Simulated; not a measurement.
# ZrNbO3: one candidate of a structure search, part 2 of 3

Aim: relax a trial structure of ZrNbO3 and see where it ends.

DFT PBE, scalar-relativistic, plane waves, PAW. The steps go on from the part before.

### Step 3. Relaxation on the finer mesh

Contents of input.yaml:

```yaml
crystal:
  lattice:
    - [4.09948697, 0.0, 0.0]
    - [0.0, 4.09948697, 0.0]
    - [0.0, 0.0, 4.09948697]
  atoms:
    - { symbol: Zr, position: [0.5, 0.5, 0.5] }
    - { symbol: Nb, position: [0.0, 0.0, 0.0], spin: 2.51 }
    - { symbol: O, position: [0.0, 0.5, 0.5] }
    - { symbol: O, position: [0.5, 0.0, 0.5] }
    - { symbol: O, position: [0.5, 0.5, 0.0] }
basis:
  ecutwfc: 420
kpoints:
  mp_grid: { grid: [10, 10, 10] }
hamiltonian:
  xc: pbe
scf:
  occupations: { method: gaussian, width: 0.1 }
output:
  forces: true
  stress: true
  eigenvalues: true
  populations: true
magnetization:
  spin_polarized: true
relax:
  adjacent_minimum: "off"
  f_tol: 0.01
  max_steps: 80
  cell: { stress_tol: 0.05 }
```

Run with:

```bash
$ dft run input.yaml --threads 1 --pin off --max-ram 2560MiB --backend cpu --events-out ev --progress --plain --runs-dir out
```

Standard output:

```text
Warning: RAYON_NUM_THREADS=1 ignored (pool sized by the plan → 1); use --threads N
Engine: dft, x86_64-unknown-linux-gnu
Pseudopotentials: kind: paw
Pseudopotential: Zr, paw, valence charge 12, recommended cutoff 420 eV (normal), Zr.paw
Pseudopotential: Nb, paw, valence charge 13, recommended cutoff 420 eV (normal), Nb.paw
Pseudopotential: O, paw, valence charge 6, recommended cutoff 420 eV (normal), O.paw
Functional definition: PBE
  parameter kappa = 0.804
  parameter beta = 0.06672455060314922
  exchange = pbe_x(kappa = kappa, mu = beta*pi^2/3)
  correlation = pbe_c(beta = beta)
Crystal: 5 atoms, lattice volume = 68.895 Å³
Basis set: ecut = 420 eV, 1357 PW (Γ), exchange–correlation on 60×60×60 points (8 copies of the dense FFT grid, shifted against one another)
Bands: 28, of which v1, the nominal top of the filled ones, is band 22 counted from 1 (21 counted from 0)
Symmetry: 48 space group operations
Space group: Pm-3m (ITA 221), of the structure as read, at distance tolerance 4.1e-5 Å
Magnetic group: BNS 221.92 (UNI 1594), of the structure as read, at distance tolerance 4.1e-5 Å
k-points: 56 of 1000
Non-local potential: Zr, projectors of the file, l = 0: 3, l = 1: 2, l = 2: 2, l = 3: 2
Non-local potential: Nb, projectors of the file, l = 0: 3, l = 1: 2, l = 2: 2, l = 3: 1
Non-local potential: O, projectors of the file, l = 0: 2, l = 1: 2, l = 2: 1
PAW form: soft (Blöchl's): semilocal exchange-correlation on the pseudo side does not see the compensation charge
PAW one-centre angular grid: Zr, 590 points (default); XC on 64 Gauss nodes
PAW one-centre angular grid: Nb, 590 points (default); XC on 64 Gauss nodes
PAW one-centre angular grid: O, 110 points (default); XC on 64 Gauss nodes
Initial density: superposition of atomic densities (chi_scale 0.1, normalization cell, long waves kept (reshape's long-wave potential 0.01 eV rms))
Starting moments: Σ|m| = 2.51 μB on 1 of 5 sites
Initial wavefunctions: pseudopotential atomic-orbital guess
Functional: x = pbe(κ = 0.804, μ = 0.2195149727645171), c = pbe(β = 0.06672455060314922)
SCF iter   1: F=—  HF=-10439.585321 eV  |F-HF|=—  |Δ(HF+E_count)|=         —  Δρ=2.65e-2 (↑2.65e-2 ↓2.55e-2)  dr2=1.61e0  dr2_m=4.91e-2  M=2.771 μB ∫|m|=2.776 μB  β_m=0.30  ethr=3.10e-3  ⟨swp⟩=5.1  Hψ=11949  notcnv=0
Mixer restart at iter 1: flushing history
preconditioner: auto → Kerker (q_TF=auto, 2.522 Å⁻¹)  [metal: Δε(μ)=0.009 eV  Ē_g=9.246 eV  σ=0.100 eV  W_gap=0.05  n_scr=18 (ndim 8)  ℏωp=23.2 eV  f_vac=0.000  D(μ)=3.74/eV (n_scr^D=32)]
spin=Collinear: Kerker preconditioning applied to the charge; magnetization (m = ρ↑ − ρ↓) channel mixes plain (no charge-response kernel on spin).
SCF iter   2: F=—  HF=-10439.623143 eV  |F-HF|=—  |Δ(HF+E_count)|=   3.78e-2  Δρ=2.00e-2 (↑2.00e-2 ↓1.94e-2)  dr2=9.89e-1  dr2_m=3.62e-2  M=2.857 μB ∫|m|=2.863 μB  β_m=0.65  ethr=3.10e-3  ⟨swp⟩=1.8  Hψ=4211  notcnv=0  defer=89
SCF iter   3: F=—  HF=-10439.629019 eV  |F-HF|=—  |Δ(HF+E_count)|=   5.88e-3  Δρ=7.24e-3 (↑7.24e-3 ↓5.33e-3)  dr2=6.61e-2  dr2_m=1.90e-3  M=3.000 μB ∫|m|=3.066 μB  β_m=0.60  ethr=2.30e-3  ⟨swp⟩=2.3  Hψ=5683  notcnv=0  defer=104
SCF iter   4: F=—  HF=-10439.635725 eV  |F-HF|=—  |Δ(HF+E_count)|=         —  Δρ=2.59e-3 (↑2.59e-3 ↓2.06e-3)  dr2=7.14e-3  dr2_m=9.91e-4  M=3.000 μB ∫|m|=3.085 μB  β_m=0.60  ethr=1.54e-4  ⟨swp⟩=2.5  Hψ=5541  notcnv=0  defer=128
Mixer restart at iter 4: flushing history
SCF iter   5: F=—  HF=-10439.646830 eV  |F-HF|=—  |Δ(HF+E_count)|=   1.11e-2  Δρ=1.74e-3 (↑1.74e-3 ↓1.20e-3)  dr2=3.00e-3  dr2_m=4.63e-4  M=3.000 μB ∫|m|=3.097 μB  β_m=0.80  ethr=1.66e-5  ⟨swp⟩=1.0  Hψ=3138  notcnv=0  defer=131
SCF iter   6: F=—  HF=-10439.651645 eV  |F-HF|=—  |Δ(HF+E_count)|=   4.81e-3  Δρ=3.44e-4 (↑3.44e-4 ↓2.71e-4)  dr2=1.41e-4  dr2_m=1.63e-5  M=3.000 μB ∫|m|=3.113 μB  β_m=0.90  ethr=6.98e-6  ⟨swp⟩=2.0  Hψ=5252  notcnv=0  defer=136
SCF iter   7: F=—  HF=-10439.651846 eV  |F-HF|=—  |Δ(HF+E_count)|=   2.01e-4  Δρ=1.26e-4 (↑1.26e-4 ↓7.78e-5)  dr2=2.59e-5  dr2_m=1.53e-6  M=3.000 μB ∫|m|=3.114 μB  β_m=0.95  ethr=3.28e-7  ⟨swp⟩=2.2  Hψ=5186  notcnv=0  defer=136
SCF iter   8: F=—  HF=-10439.652339 eV  |F-HF|=—  |Δ(HF+E_count)|=   4.93e-4  Δρ=8.35e-5 (↑8.35e-5 ↓6.60e-5)  dr2=1.60e-5  dr2_m=1.25e-7  M=3.000 μB ∫|m|=3.114 μB  β_m=0.86  ethr=6.01e-8  ⟨swp⟩=2.0  Hψ=4996  notcnv=0  defer=136
SCF iter   9: F=—  HF=-10439.652337 eV  |F-HF|=—  |Δ(HF+E_count)|=   1.80e-6  Δρ=2.21e-5 (↑2.18e-5 ↓2.21e-5)  dr2=9.49e-7  dr2_m=2.54e-8  M=3.000 μB ∫|m|=3.115 μB  β_m=0.93  ethr=3.73e-8  ⟨swp⟩=2.0  Hψ=4438  notcnv=0  defer=136
SCF iter  10: F=—  HF=-10439.652337 eV  |F-HF|=—  |Δ(HF+E_count)|=  4.78e-10  Δρ=4.81e-6 (↑4.06e-6 ↓4.81e-6)  dr2=4.31e-8  dr2_m=1.68e-9  M=3.000 μB ∫|m|=3.115 μB  β_m=0.96  ethr=2.21e-9  ⟨swp⟩=2.0  Hψ=4406  notcnv=0  defer=136
SCF iter  11: F=-10439.652337 eV  HF=-10439.652337 eV  |F-HF|=3.86e-10  |Δ(HF+E_count)|=   5.43e-9  Δρ=1.13e-6 (↑7.85e-7 ↓1.13e-6)  dr2=1.53e-9  dr2_m=1.98e-10  M=3.000 μB ∫|m|=3.115 μB  ethr=1.00e-10  ⟨swp⟩=4.4  Hψ=11222  notcnv=0
the search or the solves at the SCF's close seem to have found levels that the self-consistency loop had missed (the run counts 1). By its estimate they hold under 1e-12 electrons; where the run keeps them, the occupations were computed again with them
SCF 1 converged in 11 iterations: F = -10439.652337 eV  dr2 = 1.53e-9
relax step   1: F+E_penalty+E_count = -10439.65233740 eV  Δ(F+E_penalty+E_count) = +0.000e0 eV  max|allowed force component| = 1.796e-29 eV/Å  Δτ_max = 0.0000 Å  P = +1.745 GPa  Ω = 68.895 Å³  (11 SCF iters, dr2 threshold 1.00e-7 eV, accepted)
Crystal: 5 atoms, lattice volume = 69.823 Å³
Initial density: handed on by an earlier stage of this run
Starting moments: Σ|m| = 2.51 μB on 1 of 5 sites; this step starts from the density that it was given
Initial wavefunctions: those handed on with the density
iter 1 solved again at ethr=5.65e-6 eV; its pass at ethr=3.10e-3 eV (dr2=2.43e-3 eV) is discarded
SCF iter   1: F=—  HF=-10439.652944 eV  |F-HF|=—  |Δ(HF+E_count)|=         —  Δρ=1.03e-3 (↑1.03e-3 ↓8.40e-4)  dr2=2.08e-3  dr2_m=1.36e-4  M=3.000 μB ∫|m|=3.127 μB  β_m=0.65  ethr=5.65e-6  ⟨swp⟩=2.6  Hψ=15758  notcnv=0
preconditioner: auto → Kerker (q_TF=auto, 2.288 Å⁻¹)  [metal: Δε(μ)=0.006 eV  Ē_g=9.393 eV  σ=0.100 eV  W_gap=0.03  n_scr=18 (ndim 8)  ℏωp=23.1 eV  f_vac=0.000  D(μ)=3.01/eV (n_scr^D=26)]
spin=Collinear: Kerker preconditioning applied to the charge; magnetization (m = ρ↑ − ρ↓) channel mixes plain (no charge-response kernel on spin).
SCF iter   2: F=—  HF=-10439.652476 eV  |F-HF|=—  |Δ(HF+E_count)|=   4.68e-4  Δρ=4.43e-4 (↑3.75e-4 ↓4.43e-4)  dr2=4.84e-4  dr2_m=1.71e-5  M=3.000 μB ∫|m|=3.125 μB  β_m=0.50  ethr=4.85e-6  ⟨swp⟩=2.0  Hψ=4479  notcnv=0
SCF iter   3: F=—  HF=-10439.652395 eV  |F-HF|=—  |Δ(HF+E_count)|=   8.13e-5  Δρ=1.91e-4 (↑1.73e-4 ↓1.91e-4)  dr2=1.38e-4  dr2_m=4.59e-6  M=3.000 μB ∫|m|=3.125 μB  β_m=0.61  ethr=1.13e-6  ⟨swp⟩=2.1  Hψ=4048  notcnv=0
SCF iter   4: F=—  HF=-10439.652369 eV  |F-HF|=—  |Δ(HF+E_count)|=   2.62e-5  Δρ=6.35e-5 (↑6.35e-5 ↓4.69e-5)  dr2=5.19e-6  dr2_m=7.04e-7  M=3.000 μB ∫|m|=3.124 μB  β_m=0.80  ethr=3.22e-7  ⟨swp⟩=2.3  Hψ=4956  notcnv=0
SCF iter   5: F=—  HF=-10439.652380 eV  |F-HF|=—  |Δ(HF+E_count)|=   1.17e-5  Δρ=2.37e-5 (↑2.37e-5 ↓1.17e-5)  dr2=1.25e-6  dr2_m=4.15e-8  M=3.000 μB ∫|m|=3.123 μB  β_m=0.90  ethr=1.21e-8  ⟨swp⟩=2.4  Hψ=5566  notcnv=0
SCF iter   6: F=—  HF=-10439.652381 eV  |F-HF|=—  |Δ(HF+E_count)|=   6.59e-7  Δρ=5.66e-6 (↑5.66e-6 ↓5.43e-6)  dr2=6.10e-8  dr2_m=5.79e-9  M=3.000 μB ∫|m|=3.123 μB  β_m=0.95  ethr=2.92e-9  ⟨swp⟩=2.0  Hψ=5316  notcnv=0
SCF iter   7: F=-10439.652381 eV  HF=-10439.652381 eV  |F-HF|=5.69e-8  |Δ(HF+E_count)|=   1.45e-7  Δρ=5.24e-6 (↑5.24e-6 ↓2.81e-6)  dr2=6.58e-8  dr2_m=1.75e-9  M=3.000 μB ∫|m|=3.123 μB  ethr=1.42e-10  ⟨swp⟩=2.0  Hψ=9051  notcnv=0
SCF 2 converged in 7 iterations: F = -10439.652381 eV  dr2 = 6.58e-8
relax step   2: F+E_penalty+E_count = -10439.65238108 eV  Δ(F+E_penalty+E_count) = -4.368e-5 eV  max|allowed force component| = 2.735e-29 eV/Å  Δτ_max = 0.0000 Å  P = -0.600 GPa  Ω = 69.823 Å³  energy of the carried Pulay correction = -3.196e-3 eV  (7 SCF iters, dr2 threshold 5.00e-7 eV, accepted)
Crystal: 5 atoms, lattice volume = 69.583 Å³
iter 1 solved again at ethr=3.50e-7 eV; its pass at ethr=3.10e-3 eV (dr2=1.50e-4 eV) is discarded
SCF iter   1: F=—  HF=-10439.653695 eV  |F-HF|=—  |Δ(HF+E_count)|=         —  Δρ=2.60e-4 (↑2.60e-4 ↓2.13e-4)  dr2=1.31e-4  dr2_m=8.79e-6  M=3.000 μB ∫|m|=3.120 μB  β_m=0.65  ethr=3.50e-7  ⟨swp⟩=2.6  Hψ=15686  notcnv=0
preconditioner: auto → Kerker (q_TF=auto, 2.290 Å⁻¹)  [metal: Δε(μ)=0.007 eV  Ē_g=9.421 eV  σ=0.100 eV  W_gap=0.04  n_scr=18 (ndim 8)  ℏωp=23.1 eV  f_vac=0.000  D(μ)=2.99/eV (n_scr^D=26)]
spin=Collinear: Kerker preconditioning applied to the charge; magnetization (m = ρ↑ − ρ↓) channel mixes plain (no charge-response kernel on spin).
SCF iter   2: F=—  HF=-10439.653665 eV  |F-HF|=—  |Δ(HF+E_count)|=   2.96e-5  Δρ=1.12e-4 (↑9.40e-5 ↓1.12e-4)  dr2=3.04e-5  dr2_m=1.11e-6  M=3.000 μB ∫|m|=3.121 μB  β_m=0.50  ethr=3.05e-7  ⟨swp⟩=2.0  Hψ=4463  notcnv=0
SCF iter   3: F=—  HF=-10439.653660 eV  |F-HF|=—  |Δ(HF+E_count)|=   5.01e-6  Δρ=4.81e-5 (↑4.33e-5 ↓4.81e-5)  dr2=8.47e-6  dr2_m=2.87e-7  M=3.000 μB ∫|m|=3.121 μB  β_m=0.61  ethr=7.06e-8  ⟨swp⟩=2.1  Hψ=4056  notcnv=0
SCF iter   4: F=—  HF=-10439.653659 eV  |F-HF|=—  |Δ(HF+E_count)|=   1.47e-6  Δρ=1.60e-5 (↑1.60e-5 ↓1.17e-5)  dr2=3.28e-7  dr2_m=4.35e-8  M=3.000 μB ∫|m|=3.121 μB  β_m=0.80  ethr=1.97e-8  ⟨swp⟩=2.2  Hψ=4834  notcnv=0
SCF iter   5: F=-10439.653659 eV  HF=-10439.653659 eV  |F-HF|=2.02e-7  |Δ(HF+E_count)|=   8.39e-7  Δρ=9.88e-6 (↑9.88e-6 ↓4.10e-6)  dr2=2.49e-7  dr2_m=6.30e-9  M=3.000 μB ∫|m|=3.121 μB  ethr=7.62e-10  ⟨swp⟩=2.0  Hψ=9824  notcnv=0
SCF 3 converged in 5 iterations: F = -10439.653659 eV  dr2 = 2.49e-7
relax step   3: F+E_penalty+E_count = -10439.65365925 eV  Δ(F+E_penalty+E_count) = -1.278e-3 eV  max|allowed force component| = 4.017e-30 eV/Å  Δτ_max = 0.0000 Å  P = -0.008 GPa  Ω = 69.583 Å³  energy of the carried Pulay correction = -2.374e-3 eV  (5 SCF iters, dr2 threshold 5.00e-7 eV, accepted)
[... 13 lines left out ...]
relax step   4: F+E_penalty+E_count = -10439.65610915 eV  Δ(F+E_penalty+E_count) = -2.450e-3 eV  max|allowed force component| = 4.878e-30 eV/Å  Δτ_max = 0.0000 Å  P = +0.050 GPa  Ω = 69.583 Å³  stress off target by 5.04e-2 GPa  SCF on the basis re-selected at this cell (its energy is not comparable with the rows above)  (8 SCF iters)
[... 11 lines left out ...]
relax step   5: F+E_penalty+E_count = -10439.65604248 eV  Δ(F+E_penalty+E_count) = +6.667e-5 eV  max|allowed force component| = 5.206e-30 eV/Å  Δτ_max = 0.0000 Å  P = +0.001 GPa  Ω = 69.603 Å³  energy of the carried Pulay correction = -6.992e-5 eV  (5 SCF iters, dr2 threshold 6.35e-9 eV, accepted)
iter 1 solved again at ethr=6.73e-9 eV; its pass at ethr=3.10e-3 eV (dr2=2.89e-6 eV) is discarded
SCF iter   1: F=—  HF=-10439.656129 eV  |F-HF|=—  |Δ(HF+E_count)|=         —  Δρ=1.62e-6 (↑1.62e-6 ↓1.51e-6)  dr2=1.55e-9  dr2_m=3.28e-11  M=3.000 μB ∫|m|=3.121 μB  β_m=0.65  ethr=6.73e-9  ⟨swp⟩=4.0  Hψ=22194  notcnv=0
spin=Collinear: Kerker preconditioning applied to the charge; magnetization (m = ρ↑ − ρ↓) channel mixes plain (no charge-response kernel on spin).
SCF iter   2: F=—  HF=-10439.656129 eV  |F-HF|=—  |Δ(HF+E_count)|=   4.00e-8  Δρ=6.19e-7 (↑6.17e-7 ↓6.19e-7)  dr2=4.83e-10  dr2_m=5.11e-12  M=3.000 μB ∫|m|=3.121 μB  β_m=0.52  ethr=3.60e-12  ⟨swp⟩=2.4  Hψ=5705  notcnv=0
SCF iter   3: F=—  HF=-10439.656129 eV  |F-HF|=—  |Δ(HF+E_count)|=  2.33e-10  Δρ=3.43e-7 (↑3.43e-7 ↓3.23e-7)  dr2=1.52e-10  dr2_m=2.51e-12  M=3.000 μB ∫|m|=3.121 μB  β_m=0.68  ethr=1.12e-12  ⟨swp⟩=2.1  Hψ=4087  notcnv=0
SCF iter   4: F=—  HF=-10439.656129 eV  |F-HF|=—  |Δ(HF+E_count)|=  1.24e-10  Δρ=8.36e-8 (↑8.36e-8 ↓8.08e-8)  dr2=1.62e-11  dr2_m=4.82e-13  M=3.000 μB ∫|m|=3.121 μB  β_m=0.84  ethr=1.00e-12  ⟨swp⟩=2.2  Hψ=4087  notcnv=0
SCF iter   5: F=-10439.656129 eV  HF=-10439.656129 eV  |F-HF|=7.28e-12  |Δ(HF+E_count)|=  3.64e-12  Δρ=5.50e-8 (↑5.50e-8 ↓1.46e-8)  dr2=4.88e-12  dr2_m=3.37e-13  M=3.000 μB ∫|m|=3.121 μB  ethr=1.00e-12  ⟨swp⟩=2.0  Hψ=9152  notcnv=0
SCF 6 converged in 5 iterations: F = -10439.656129 eV  dr2 = 4.88e-12
relax step   6: F+E_penalty+E_count = -10439.65612943 eV  Δ(F+E_penalty+E_count) = -8.695e-5 eV  max|allowed force component| = 5.575e-30 eV/Å  Δτ_max = 0.0000 Å  P = +0.001 GPa  Ω = 69.603 Å³  stress off target by 1.48e-3 GPa  SCF on the basis re-selected at this cell (its energy is not comparable with the rows above)  (5 SCF iters)
basis re-selected at this cell: Δ(F+E_penalty+E_count) = -8.695e-5 eV, ΔP = +0.001 GPa vs the last step (what re-selecting the basis moved, of the pressure what is left beyond the Pulay correction that the steps carried, after the strain that the cell walked since its last selection, with what the two solves' SCF thresholds leave and, on support functions, any second-order correction that the steps lacked; it is no measure of the basis error at this ecutwfc). This SCF's stress stands 1.48e-3 GPa from its target on what of the cell is left free (relax.cell.stress_tol is 5.00e-2 GPa) and its largest allowed force component is 5.57e-30 eV/Å (relax.f_tol is 1.00e-2 eV/Å): within both
SCF converged after 5 iterations
Magnetization: 3.0000 μB (23.0000 up, 20.0000 down)
Absolute magnetization: 3.1245 μB (∫|ρ↑−ρ↓|, with the PAW one-centre terms)
Spin contamination: 0.0312 ħ² per cell (⟨S²⟩ above its minimum at these occupations)
Per-site moments (μB) at R_I (Å): [(0.02006161302098215, 0.848407107263556), (2.2939049193551186, 1.1998288375058461), (-0.016812134150332756, 0.848407107263556), (-0.01681213415033296, 0.848407107263556), (-0.0168121341503329, 0.848407107263556)]
Free energy (F): -10439.656129 eV
Harris-Foulkes:  -10439.656129 eV  (|F-HF|=7.28e-12)
Internal energy: -10439.641170 eV  (E = F + TS)
E sigma→0 (E₀):  -10439.648650 eV
Entropy (-TS):   -0.014959 eV (-2.992 meV/atom)
Fermi energy:    11.958598 eV
--- Per-component energies (eV) ---
  E_band       = -244.508561
  E_kinetic    = 1250.589016
  E_local      = -2493.974461  (includes V_loc(G=0)·N_el)
  E_nonlocal   = 344.222483
  E_hartree    = 815.872453
  E_xc         = -556.718756
  E_vxc        = -683.723775  (∫ρ·V_xc dr)
  E_paw        = -6501.042675  (= ΣΔE_a)
  E_vpaw       = -293.374113  (= ΣTr[D̂ρ^β])
  E_aug_tail   = 0.007383  (compensation charges beyond the density's cutoff)
  E_ewald      = -3298.596613
  E_smearing   = -0.014959  (= −TS)
  E_closure    = -0.000000  (closes the sum)
  Σ components = -10439.656129   (vs F -10439.656129, Δ=0.00e0)
--- Forces (eV/Å), atoms counted from 1 ---
  atom   1  Zr    -0.00000000     0.00000000    -0.00000000
  atom   2  Nb    -0.00000000    -0.00000000    -0.00000000
  atom   3  O      0.00000000     0.00000000     0.00000000
  atom   4  O      0.00000000     0.00000000     0.00000000
  atom   5  O      0.00000000     0.00000000    -0.00000000
  max |Σ_I F_I| component: 8.94e-30 eV/Å
--- Stress (GPa, compression-positive) ---
        0.001478      -0.000000       0.000000
       -0.000000       0.001478       0.000000
        0.000000       0.000000       0.001478
  P = ⅓ Tr σ = 0.0015 GPa (0.015 kbar)
--- Band table (eV; the first three rows and the last of 112) ---
  k-point 0 ↑: bands = ["-44.5070", "-37.1526", "-20.6507", "-20.6507", "-20.6507", "-15.3838", "-15.3838", "-15.3838", "-7.2442", "-6.8045", "-6.8045", "7.4365", "7.4365", "7.4365", "8.4640", "8.4640", "8.4640", "9.1483", "9.1483", "9.1483", "10.4773", "10.4773", "11.0435", "11.0435", "11.0435", "11.5374", "14.1964", "14.1964"]
  k-point 1 ↑: bands = ["-44.5070", "-37.1522", "-20.6527", "-20.6504", "-20.6504", "-15.4174", "-15.3832", "-15.3832", "-7.1990", "-6.8019", "-6.7296", "7.3016", "7.4084", "7.4084", "8.3018", "8.3230", "8.3230", "8.7641", "9.1253", "9.1253", "10.5549", "10.6739", "11.0783", "11.2384", "11.2384", "11.8093", "14.1346", "14.3272"]
  k-point 2 ↑: bands = ["-44.5068", "-37.1512", "-20.6582", "-20.6498", "-20.6498", "-15.5028", "-15.3817", "-15.3817", "-7.1215", "-6.7950", "-6.4858", "6.9533", "7.3389", "7.3389", "7.9357", "7.9682", "8.0073", "8.0073", "9.0856", "9.0856", "10.7672", "11.0982", "11.1757", "11.6815", "11.6815", "12.4636", "13.9674", "14.6678"]
  k-point 55 ↓: bands = ["-42.9130", "-37.1137", "-18.8458", "-18.8458", "-18.8458", "-15.6642", "-15.6642", "-15.6642", "-5.6568", "-5.6568", "-5.6568", "5.5474", "5.5474", "5.6071", "5.6071", "5.6071", "6.0298", "9.4251", "9.4251", "9.4251", "13.0331", "13.0331", "13.0331", "14.2786", "14.2786", "15.5637", "17.0593", "17.0593"]
--- Relaxed structure (4 steps of the walk, 4 accepted, 2 SCFs on fresh bases) ---
  F+E_penalty+E_count = -10439.65612943 eV   max|allowed force component| = 5.575e-30 eV/Å   (the final SCF, on the basis selected at the relaxed cell)
  cell:  # Å, volume = 69.6035 Å³
    - [4.113489004914211, 7.0617431294198645e-34, 6.419766481290786e-35]
    - [4.49383653690355e-34, 4.113489004914211, 0.0]
    - [-6.419766481290786e-35, 0.0, 4.113489004914211]
  atoms:
    - { symbol: Zr, position: [0.5, 0.5, 0.5] }
    - { symbol: Nb, position: [1.3427163576450116e-36, -1.1010885858740875e-37, 9.175738206113971e-38] }
    - { symbol: O, position: [-1.254017555245977e-37, 0.5, 0.5] }
    - { symbol: O, position: [0.5, -1.4069465246521178e-37, 0.5] }
    - { symbol: O, position: [0.5, 0.5, 3.0585794035808844e-38] }
--- Löwdin populations: 5 sites ---
  site symbol       q [e]    m [muB]
     0     Zr     10.7357     0.0768
     1     Nb     11.9996     2.9433
     2      O      6.6942    -0.0150
     3      O      6.6942    -0.0150
     4      O      6.6942    -0.0150
  spilling = 0.004232 (of n_electrons = 43.000000)
```

It took 2.4 min on 1 thread of Intel Xeon at 2.50GHz (Skylake/Cascade Lake), shared host; peak memory 0.52 GiB.

Relaxation path:

| step | E - E(step 1) (eV/cell) | largest force component (eV/Å) | pressure (GPa) | volume (Å³) |
| --- | --- | --- | --- | --- |
| 1 | 0.0000 | 0.0000 | 1.75 | 68.90 |
| 2 | 0.0000 | 0.0000 | -0.60 | 69.82 |
| 3 | -0.0013 | 0.0000 | -0.01 | 69.58 |
| 4 | -0.0038 | 0.0000 | 0.05 | 69.58 |
| 5 | -0.0037 | 0.0000 | 0.00 | 69.60 |
| 6 | -0.0038 | 0.0000 | 0.00 | 69.60 |

Step 1 is the start. Steps 4, 6 each repeat the geometry before them on a plane-wave basis chosen anew, so the energy can jump there without any move.

|  | before | after | change |
| --- | --- | --- | --- |
| a (Å) | 4.099 | 4.113 | +0.3 % |
| b (Å) | 4.099 | 4.113 | +0.3 % |
| c (Å) | 4.099 | 4.113 | +0.3 % |
| volume (Å³/atom) | 13.78 | 13.92 | +1.0 % |
| shortest distance (Å) | 2.050 | 2.057 | +0.3 % |
| space group (0.01 Å) | Pm-3m | Pm-3m | same |

Forces and stress were held to the start's 48 operations: a distortion of lower symmetry was not tested.

Per atom:

| atom | moment in the atom's sphere (μB) | Löwdin electrons |
| --- | --- | --- |
| Zr1 | 0.02 | 10.74 |
| Nb2 | 2.29 | 12.00 |
| O3 | -0.02 | 6.69 |
| O4 | -0.02 | 6.69 |
| O5 | -0.02 | 6.69 |

The Löwdin counts miss 0.18 of the 43 electrons, which the atomic orbitals do not span, so they are no charges.

(Continued in part 3 of 3.)
